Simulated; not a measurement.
**C₆H₁₂S: one molecule under many settings**

Aim: run C₆H₁₂S under a spread of inputs, and see what each costs and gives.

Computed with an electronic-structure code, Gaussian basis. Level: the settings change from run to run.

### 1 The molecule

An earlier PBE0-D4 in a triple-zeta def2 set relaxation fixed the geometry.

SMILES `CSC1CCCC1`, 19 atoms, charge 0, spin multiplicity 1.

Atoms are counted from 1 here; the program's logs count them from 0.

Bond lengths: C1–S2 1.797 Å, C1–H8 1.090 Å, C1–H9 1.092 Å, C1–H10 1.091 Å, S2–C3 1.801 Å, C3–C4 1.532 Å, C3–C7 1.524 Å, C3–H11 1.097 Å, C4–C5 1.543 Å, C4–H12 1.091 Å, C4–H13 1.094 Å, C5–C6 1.537 Å, C5–H14 1.092 Å, C5–H15 1.092 Å, C6–C7 1.524 Å, C6–H16 1.092 Å, C6–H17 1.094 Å, C7–H18 1.095 Å and more. Angles: S2–C1–H8 107.0°, S2–C1–H9 111.0°, S2–C1–H10 111.8°, H8–C1–H9 108.6°, H8–C1–H10 108.6°, H9–C1–H10 109.8°, C1–S2–C3 100.6°, S2–C3–C4 110.1°, S2–C3–C7 116.6°, S2–C3–H11 107.7°, C4–C3–C7 103.7°, C4–C3–H11 109.5°, C7–C3–H11 109.0°, C3–C4–C5 105.5°, C3–C4–H12 111.5°, C3–C4–H13 109.3°, C5–C4–H12 113.2°, C5–C4–H13 110.4° and more.

### 2 r2SCAN/def2-mTZVP

Options: rVV10 dispersion.

in.yaml

```yaml
crystal:
  periodic: [false, false, false]
  atoms:
    - {symbol: C, position_ang: [1.284219, -2.263084, -1.545326]}
    - {symbol: S, position_ang: [1.244641, -0.474828, -1.714767]}
    - {symbol: C, position_ang: [0.528899, -0.007248, -0.129799]}
    - {symbol: C, position_ang: [0.509830, 1.518590, 0.011154]}
    - {symbol: C, position_ang: [-0.650444, 1.828936, 0.980487]}
    - {symbol: C, position_ang: [-1.320259, 0.478216, 1.280757]}
    - {symbol: C, position_ang: [-0.921132, -0.411007, 0.108707]}
    - {symbol: H, position_ang: [1.772914, -2.656561, -2.437240]}
    - {symbol: H, position_ang: [1.865804, -2.560810, -0.670297]}
    - {symbol: H, position_ang: [0.280712, -2.685973, -1.482349]}
    - {symbol: H, position_ang: [1.155063, -0.440200, 0.659423]}
    - {symbol: H, position_ang: [1.471455, 1.900907, 0.355868]}
    - {symbol: H, position_ang: [0.320737, 1.969385, -0.967556]}
    - {symbol: H, position_ang: [-0.301449, 2.315868, 1.892928]}
    - {symbol: H, position_ang: [-1.360973, 2.513714, 0.512534]}
    - {symbol: H, position_ang: [-2.401855, 0.559951, 1.404997]}
    - {symbol: H, position_ang: [-0.922299, 0.057801, 2.209604]}
    - {symbol: H, position_ang: [-1.510261, -0.167317, -0.781787]}
    - {symbol: H, position_ang: [-1.045613, -1.476342, 0.312663]}
basis:
  gaussian: {orbitals: def2-mTZVP}
hamiltonian: {xc: {name: r2SCAN}, dispersion: rvv10}
```

On the command line:

```bash
$ dft run in.yaml --threads 2 --pin off --events-out ev --progress --plain --max-ram 32768MiB --backend cpu
```

What it wrote:

```text
Functional definition: r2SCAN+rVV10
  name "r2SCAN+rVV10"
  cite "Furness, Kaplan, Ning, Perdew & Sun, J. Phys. Chem. Lett. 11, 8208 (2020) doi:10.1021/acs.jpclett.0c02405"
  cite "Furness, Kaplan, Ning, Perdew & Sun, J. Phys. Chem. Lett. 11, 9248 (2020) doi:10.1021/acs.jpclett.0c03077"
  cite "Vydrov & Van Voorhis, J. Chem. Phys. 133, 244103 (2010) doi:10.1063/1.3521275"
  cite "Sabatini, Gorni & de Gironcoli, Phys. Rev. B 87, 041108(R) (2013) doi:10.1103/PhysRevB.87.041108"
  cite "Ning et al., Phys. Rev. B 106, 075422 (2022) doi:10.1103/PhysRevB.106.075422"
  parent "r2scan"
  parameter k0 = 0.174
  parameter k1 = 0.065
  parameter a1 = 4.9479
  exchange = r2scan_x(k0 = k0, k1 = k1, a1 = a1)
  correlation = r2scan_c + rvv10(11.95, 0.0093)
1858 factors; their error is unknown
mean field evaluation 1: about -17228.2835 eV, gradient 9.1e1 eV
mean field evaluation 2: about -17197.2027 eV, gradient 1.4e2 eV
mean field evaluation 4: about -17247.6826 eV, gradient 1.0e1 eV
mean field evaluation 8: about -17247.9461 eV, gradient 2.4e-1 eV
mean field evaluation 16: about -17247.8054 eV, gradient 1.3e-3 eV
mean field -17247.80544183 eV, -633.8451590048 hartree, gradient 3.2e-5 eV, S^2 0.000000; 0 other end points of the search recorded, 0 dependent functions left out
reference -17247.80545634 eV, -633.8451595380 hartree; 32, 32 occupied and 140, 140 virtual orbitals, 1858 factors
Total energy: -17247.80545634 eV, -633.8451595380 hartree
```

Wall time 8.5 s (2 threads of AMD EPYC 7R13, shared host); peak memory 0.34 GiB.

### 3 r2SCAN50/aug-cc-pVDZ

Set apart from the defaults: charge +1, multiplicity 2, D3(BJ) dispersion, high accuracy, the search for lower states set to full.

in.yaml, as its differences from that of step 2:

```diff
@@ -23,3 +23,8 @@
 basis:
-  gaussian: {orbitals: def2-mTZVP}
-hamiltonian: {xc: {name: r2SCAN}, dispersion: rvv10}
+  gaussian: {orbitals: aug-cc-pVDZ}
+total_charge: 1
+magnetization: {spin_polarized: true, initial_magnetization: 1}
+hamiltonian: {xc: {name: r2SCAN50}, dispersion: d3bj}
+accuracy: high
+scf: {lower_state_search: full}
+output: {forces: true}
```

On the command line:

```bash
$ dft run in.yaml --threads 2 --pin off --events-out ev --progress --plain --max-ram 32768MiB --backend cuda --devices 0, --max-vram 18GiB
```

What it wrote, shortened:

```text
Warning: the engine holds no damping parameters fitted to this dispersion correction and functional, so the run takes those fitted to r2scan50 beside the three-body term, which d3bj leaves out (hamiltonian.dispersion, under Limitations)
Functional definition: r2SCAN50
  name "r2SCAN50"
  cite "Bursch, Neugebauer, Ehlert & Grimme, J. Chem. Phys. 156, 134105 (2022) doi:10.1063/5.0086040"
  cite "Furness, Kaplan, Ning, Perdew & Sun, J. Phys. Chem. Lett. 11, 8208 (2020) doi:10.1021/acs.jpclett.0c02405"
  cite "Furness, Kaplan, Ning, Perdew & Sun, J. Phys. Chem. Lett. 11, 9248 (2020) doi:10.1021/acs.jpclett.0c03077"
  parent r2scan
[...]
5274 factors; integrals over basis functions are off by at most 3.9e-9 eV
[...]
mean field -17240.40399358 eV, -633.5731607985 hartree, gradient 9.6e-8 eV, S^2 0.758915; 3 other end points of the search recorded, 0 dependent functions left out
[...]
reference -17240.40399910 eV, -633.5731610012 hartree; 32, 31 occupied and 241, 242 virtual orbitals, 5274 factors
[...]
Atom 8 at     1.865804    -2.560810    -0.670297 Å, force    -0.083028     0.277279     0.069072 eV/Å
Atom 9 at     0.280712    -2.685973    -1.482349 Å, force    -0.108436     0.312320     0.061304 eV/Å
Atom 10 at     1.155063    -0.440200     0.659423 Å, force     0.095982    -0.200290    -0.325567 eV/Å
Atom 11 at     1.471455     1.900907     0.355868 Å, force    -0.101714    -0.053666    -0.029300 eV/Å
Atom 12 at     0.320737     1.969385    -0.967556 Å, force    -0.005781     0.018170     0.122579 eV/Å
Atom 13 at    -0.301449     2.315868     1.892928 Å, force    -0.004884    -0.108340    -0.163151 eV/Å
Atom 14 at    -1.360973     2.513714     0.512534 Å, force     0.144350    -0.113056     0.021471 eV/Å
Atom 15 at    -2.401855     0.559951     1.404997 Å, force     0.166447    -0.092665    -0.157462 eV/Å
Atom 16 at    -0.922299     0.057801     2.209604 Å, force    -0.034457     0.012135    -0.154091 eV/Å
Atom 17 at    -1.510261    -0.167317    -0.781787 Å, force    -0.021585     0.013053     0.136495 eV/Å
Atom 18 at    -1.045613    -1.476342     0.312663 Å, force     0.049204     0.120170    -0.020985 eV/Å
Dipole moment:     0.412349    -0.656568    -0.395126 e Å
```

It took 34 s on 1 × H100 (card shared with other runs) with 2 threads of AMD EPYC 7R13, shared host; peak host memory 1.7 GiB.

Largest force 1.292 eV/Å, ⟨S²⟩ 0.759.

### 4 PBEsol/6-31G*

Options: charge -1, multiplicity 2, D3(BJ) dispersion.

in.yaml, as its differences from that of step 3:

```diff
@@ -23,8 +23,6 @@
 basis:
-  gaussian: {orbitals: aug-cc-pVDZ}
-total_charge: 1
+  gaussian: {orbitals: "6-31G*"}
+total_charge: -1
 magnetization: {spin_polarized: true, initial_magnetization: 1}
-hamiltonian: {xc: {name: r2SCAN50}, dispersion: d3bj}
-accuracy: high
-scf: {lower_state_search: full}
+hamiltonian: {xc: {name: PBEsol}, dispersion: d3bj}
 output: {forces: true}
```

On the command line:

```bash
$ dft run in.yaml --threads 2 --pin off --events-out ev --progress --plain --max-ram 32768MiB --backend cpu
```

What it wrote, shortened:

```text
Functional definition: PBEsol
  name "PBEsol"
  cite "Perdew et al., Phys. Rev. Lett. 100, 136406 (2008) doi:10.1103/PhysRevLett.100.136406"
  cite "Perdew, Burke & Ernzerhof, Phys. Rev. Lett. 77, 3865 (1996) doi:10.1103/PhysRevLett.77.3865"
  parent pbesol
[...]
1740 factors; their error is unknown
[...]
mean field -17190.80479833 eV, -631.7504239928 hartree, gradient 1.3e-5 eV, S^2 0.750797; 5 other end points of the search recorded, 0 dependent functions left out
[...]
reference -17190.80483550 eV, -631.7504253585 hartree; 33, 32 occupied and 100, 101 virtual orbitals, 1740 factors
Total energy: -17191.00398852 eV, -631.7577440970 hartree
Atom 0 at     1.284219    -2.263084    -1.545326 Å, force    -0.178444    -0.269157     0.671354 eV/Å
Atom 1 at     1.244641    -0.474828    -1.714767 Å, force     1.225660     1.806453    -3.983468 eV/Å
[...]
Atom 9 at     0.280712    -2.685973    -1.482349 Å, force    -0.655302    -0.543278     0.134634 eV/Å
Atom 10 at     1.155063    -0.440200     0.659423 Å, force     0.196754    -0.182524     0.570058 eV/Å
Atom 11 at     1.471455     1.900907     0.355868 Å, force     0.500749     0.172522     0.169425 eV/Å
Atom 12 at     0.320737     1.969385    -0.967556 Å, force    -0.140475     0.232551    -1.151220 eV/Å
Atom 13 at    -0.301449     2.315868     1.892928 Å, force     0.145952     0.241060     0.489842 eV/Å
Atom 14 at    -1.360973     2.513714     0.512534 Å, force    -0.840328     0.565150    -0.533365 eV/Å
Atom 15 at    -2.401855     0.559951     1.404997 Å, force    -1.413198     0.279325     0.081607 eV/Å
Atom 16 at    -0.922299     0.057801     2.209604 Å, force     0.210004    -0.198393     0.381746 eV/Å
Atom 17 at    -1.510261    -0.167317    -0.781787 Å, force    -0.416895     0.326166    -0.633107 eV/Å
Atom 18 at    -1.045613    -1.476342     0.312663 Å, force    -0.033525    -0.547932     0.114312 eV/Å
Dipole moment:    -0.194583    -0.170096     0.637939 e Å
```

Wall time 8 s (2 threads of AMD EPYC 7R13, shared host); peak memory 0.33 GiB.

Largest force 4.542 eV/Å, ⟨S²⟩ 0.751.

### 5 PBE0/def2-TZVPP

Options: D3(BJ) dispersion, high accuracy.

in.yaml, as its differences from that of step 4:

```diff
@@ -23,6 +23,5 @@
 basis:
-  gaussian: {orbitals: "6-31G*"}
-total_charge: -1
-magnetization: {spin_polarized: true, initial_magnetization: 1}
-hamiltonian: {xc: {name: PBEsol}, dispersion: d3bj}
+  gaussian: {orbitals: def2-TZVPP}
+hamiltonian: {xc: {name: PBE0}, dispersion: d3bj}
+accuracy: high
 output: {forces: true}
```

On the command line:

```bash
$ dft run in.yaml --threads 2 --pin off --events-out ev --progress --plain --max-ram 32768MiB --backend cuda --devices 0, --max-vram 18GiB
```

What it wrote, shortened:

```text
Functional definition: PBE0
  name "PBE0"
  cite "Adamo & Barone, J. Chem. Phys. 110, 6158 (1999) doi:10.1063/1.478522"
  cite "Perdew, Burke & Ernzerhof, Phys. Rev. Lett. 77, 3865 (1996) doi:10.1103/PhysRevLett.77.3865"
  parent pbe
[...]
7203 factors; integrals over basis functions are off by at most 6.2e-8 eV
[...]
mean field -17244.63549062 eV, -633.7286654464 hartree, gradient 4.0e-8 eV, S^2 0.000000; 0 other end points of the search recorded, 0 dependent functions left out
[...]
reference -17244.63549413 eV, -633.7286655756 hartree; 32, 32 occupied and 364, 364 virtual orbitals, 7203 factors
Total energy: -17245.07062288 eV, -633.7446562620 hartree
Atom 0 at     1.284219    -2.263084    -1.545326 Å, force     0.001864    -0.024825     0.000363 eV/Å
Atom 1 at     1.244641    -0.474828    -1.714767 Å, force    -0.001404    -0.001311     0.001979 eV/Å
[...]
Atom 9 at     0.280712    -2.685973    -1.482349 Å, force     0.024055     0.012290    -0.000319 eV/Å
Atom 10 at     1.155063    -0.440200     0.659423 Å, force    -0.017415     0.011752    -0.021577 eV/Å
Atom 11 at     1.471455     1.900907     0.355868 Å, force    -0.025365    -0.010467    -0.008104 eV/Å
Atom 12 at     0.320737     1.969385    -0.967556 Å, force     0.004203    -0.013843     0.024342 eV/Å
Atom 13 at    -0.301449     2.315868     1.892928 Å, force    -0.007797    -0.013415    -0.024183 eV/Å
Atom 14 at    -1.360973     2.513714     0.512534 Å, force     0.018256    -0.019440     0.011690 eV/Å
Atom 15 at    -2.401855     0.559951     1.404997 Å, force     0.027171    -0.001913    -0.003132 eV/Å
Atom 16 at    -0.922299     0.057801     2.209604 Å, force    -0.008580     0.011227    -0.024806 eV/Å
Atom 17 at    -1.510261    -0.167317    -0.781787 Å, force     0.017964    -0.004979     0.022969 eV/Å
Atom 18 at    -1.045613    -1.476342     0.312663 Å, force     0.005494     0.026089    -0.007091 eV/Å
Dipole moment:    -0.129639    -0.154213     0.280062 e Å
```

Run time: 17 s. Hardware: 1 × H100 (card shared with other runs) with 2 threads of AMD EPYC 7R13, shared host; peak host memory 1.7 GiB.

Largest force 0.032 eV/Å, dipole 1.66 D.

### 6 r2SCAN0/cc-pVDZ

Set apart from the defaults: multiplicity 3, atoms shaken by 0.08 Å.

in.yaml

```yaml
crystal:
  periodic: [false, false, false]
  atoms:
    - {symbol: C, position_ang: [1.171154, -2.344941, -1.570546]}
    - {symbol: S, position_ang: [1.216348, -0.528294, -1.646930]}
    - {symbol: C, position_ang: [0.463513, -0.152000, -0.187157]}
    - {symbol: C, position_ang: [0.437094, 1.527495, 0.057951]}
    - {symbol: C, position_ang: [-0.652950, 1.789864, 1.030069]}
    - {symbol: C, position_ang: [-1.340424, 0.549983, 1.289948]}
    - {symbol: C, position_ang: [-0.783623, -0.378943, 0.107426]}
    - {symbol: H, position_ang: [1.662598, -2.588942, -2.325085]}
    - {symbol: H, position_ang: [1.837688, -2.645350, -0.771826]}
    - {symbol: H, position_ang: [0.382815, -2.572558, -1.402113]}
    - {symbol: H, position_ang: [1.225462, -0.470161, 0.646190]}
    - {symbol: H, position_ang: [1.395480, 1.893574, 0.494418]}
    - {symbol: H, position_ang: [0.266159, 2.102457, -0.933767]}
    - {symbol: H, position_ang: [-0.140259, 2.267585, 2.120418]}
    - {symbol: H, position_ang: [-1.230369, 2.626633, 0.510566]}
    - {symbol: H, position_ang: [-2.319993, 0.701386, 1.429840]}
    - {symbol: H, position_ang: [-0.783621, -0.023489, 2.241820]}
    - {symbol: H, position_ang: [-1.389376, -0.206720, -0.736293]}
    - {symbol: H, position_ang: [-1.132810, -1.440240, 0.312367]}
basis:
  gaussian: {orbitals: cc-pVDZ}
magnetization: {spin_polarized: true, initial_magnetization: 2}
hamiltonian: {xc: {name: r2SCAN0}}
output: {forces: true}
```

On the command line:

```bash
$ dft run in.yaml --threads 2 --pin off --events-out ev --progress --plain --max-ram 32768MiB --backend cpu
```

What it wrote:

```text
Functional definition: r2SCAN0
  name "r2SCAN0"
  cite "Bursch, Neugebauer, Ehlert & Grimme, J. Chem. Phys. 156, 134105 (2022) doi:10.1063/5.0086040"
  cite "Furness, Kaplan, Ning, Perdew & Sun, J. Phys. Chem. Lett. 11, 8208 (2020) doi:10.1021/acs.jpclett.0c02405"
  cite "Furness, Kaplan, Ning, Perdew & Sun, J. Phys. Chem. Lett. 11, 9248 (2020) doi:10.1021/acs.jpclett.0c03077"
  parent r2scan
  parameter a = 0.25
  parameter k0 = 0.174
  parameter k1 = 0.065
  parameter a1 = 4.9479
  exchange = (1 - a)*r2scan_x(k0 = k0, k1 = k1, a1 = a1) + a*exact_x
  correlation = r2scan_c
1495 factors; integrals over basis functions are off by at most 1.1e-3 eV
mean field evaluation 1: about -17220.3317 eV, gradient 5.6e1 eV
mean field evaluation 2: about -17189.9374 eV, gradient 9.0e1 eV
mean field evaluation 4: about -17235.8488 eV, gradient 9.9e0 eV
mean field evaluation 8: about -17236.5356 eV, gradient 9.3e-1 eV
mean field evaluation 16: about -17237.0710 eV, gradient 1.6e-2 eV
mean field evaluation 32: about -17236.1271 eV, gradient 4.3e0 eV
mean field -17237.07097190 eV, -633.4506745110 hartree, gradient 4.2e-5 eV, S^2 2.008755; 2 other end points of the search recorded, 0 dependent functions left out
the calculation of the forces begins
reference -17237.07098238 eV, -633.4506748959 hartree; 33, 31 occupied and 129, 131 virtual orbitals, 1495 factors
Total energy: -17237.07098238 eV, -633.4506748959 hartree
Atom 0 at     1.171154    -2.344941    -1.570546 Å, force    13.974674     4.069996     4.434653 eV/Å
Atom 1 at     1.216348    -0.528294    -1.646930 Å, force     2.185699     4.302309    -4.604547 eV/Å
Atom 2 at     0.463513    -0.152000    -0.187157 Å, force     9.078368     5.042799     3.432005 eV/Å
Atom 3 at     0.437094     1.527495     0.057951 Å, force     2.246923    -0.226566    -1.667240 eV/Å
Atom 4 at    -0.652950     1.789864     1.030069 Å, force     1.953583     4.878078     2.374524 eV/Å
Atom 5 at    -1.340424     0.549983     1.289948 Å, force     6.021417    -4.600291     1.100429 eV/Å
Atom 6 at    -0.783623    -0.378943     0.107426 Å, force   -11.620138    -4.056937     3.682244 eV/Å
Atom 7 at     1.662598    -2.588942    -2.325085 Å, force     3.713934    -2.370945    -7.650662 eV/Å
Atom 8 at     1.837688    -2.645350    -0.771826 Å, force     0.164236    -0.203500     0.945704 eV/Å
Atom 9 at     0.382815    -2.572558    -1.402113 Å, force   -18.473897    -5.919440     3.420539 eV/Å
Atom 10 at     1.225462    -0.470161     0.646190 Å, force    -1.039687     0.076294    -1.017137 eV/Å
Atom 11 at     1.395480     1.893574     0.494418 Å, force    -0.176433    -0.447988    -0.777008 eV/Å
Atom 12 at     0.266159     2.102457    -0.933767 Å, force     0.453998    -1.301113     1.229479 eV/Å
Atom 13 at    -0.140259     2.267585     2.120418 Å, force    -1.769252    -1.029956    -3.184653 eV/Å
Atom 14 at    -1.230369     2.626633     0.510566 Å, force    -0.062865    -1.022804     1.354085 eV/Å
Atom 15 at    -2.319993     0.701386     1.429840 Å, force    -4.276979    -0.347557     0.511516 eV/Å
Atom 16 at    -0.783621    -0.023489     2.241820 Å, force    -1.926526     1.686583    -1.981689 eV/Å
Atom 17 at    -1.389376    -0.206720    -0.736293 Å, force    -1.204380     0.813580    -1.746519 eV/Å
Atom 18 at    -1.132810    -1.440240     0.312367 Å, force     0.757324     0.657459     0.144276 eV/Å
Dipole moment:    -0.168121    -0.013521     0.221239 e Å
```

Run time: 19 s. Hardware: 2 threads of AMD EPYC 7R13, shared host; peak memory 0.73 GiB.

Largest force 19.698 eV/Å, dipole 1.34 D, ⟨S²⟩ 2.009.

### 7 HF/cc-pVTZ

Set apart from the defaults: multiplicity 3, coordinates scaled by 0.92.

in.yaml

```yaml
crystal:
  periodic: [false, false, false]
  atoms:
    - {symbol: C, position_ang: [1.181481, -2.082037, -1.421700]}
    - {symbol: S, position_ang: [1.145070, -0.436842, -1.577586]}
    - {symbol: C, position_ang: [0.486587, -0.006668, -0.119415]}
    - {symbol: C, position_ang: [0.469044, 1.397103, 0.010261]}
    - {symbol: C, position_ang: [-0.598408, 1.682621, 0.902048]}
    - {symbol: C, position_ang: [-1.214638, 0.439959, 1.178296]}
    - {symbol: C, position_ang: [-0.847442, -0.378127, 0.100010]}
    - {symbol: H, position_ang: [1.631081, -2.444036, -2.242261]}
    - {symbol: H, position_ang: [1.716539, -2.355945, -0.616674]}
    - {symbol: H, position_ang: [0.258255, -2.471095, -1.363761]}
    - {symbol: H, position_ang: [1.062658, -0.404984, 0.606670]}
    - {symbol: H, position_ang: [1.353739, 1.748834, 0.327398]}
    - {symbol: H, position_ang: [0.295078, 1.811835, -0.890151]}
    - {symbol: H, position_ang: [-0.277334, 2.130599, 1.741493]}
    - {symbol: H, position_ang: [-1.252095, 2.312617, 0.471532]}
    - {symbol: H, position_ang: [-2.209707, 0.515155, 1.292598]}
    - {symbol: H, position_ang: [-0.848515, 0.053177, 2.032836]}
    - {symbol: H, position_ang: [-1.389440, -0.153932, -0.719244]}
    - {symbol: H, position_ang: [-0.961964, -1.358235, 0.287650]}
basis:
  gaussian: {orbitals: cc-pVTZ}
magnetization: {spin_polarized: true, initial_magnetization: 2}
hamiltonian: {xc: {name: HF}}
```

On the command line:

```bash
$ dft run in.yaml --threads 2 --pin off --events-out ev --progress --plain --max-ram 32768MiB --backend cuda --devices 0, --max-vram 18GiB
```

What it wrote, shortened:

```text
Functional definition: HF
  name "HF"
  cite "Fock, Z. Phys. 61, 126 (1930) doi:10.1007/BF01340294"
  parent pbe
[...]
2381 factors; their error is unknown
[...]
mean field -17183.04548022 eV, -631.4652743114 hartree, gradient 1.1e-5 eV, S^2 2.016659; 1 other end points of the search recorded, 0 dependent functions left out
reference -17183.04548022 eV, -631.4652743114 hartree; 33, 31 occupied and 349, 351 virtual orbitals, 2381 factors
Total energy: -17183.04548022 eV, -631.4652743114 hartree
```

It took 17 s on 1 × H100 (card shared with other runs) with 2 threads of AMD EPYC 7R13, shared host; peak host memory 0.97 GiB.

⟨S²⟩ 2.017.

(Part 1 of 2 ends here.)
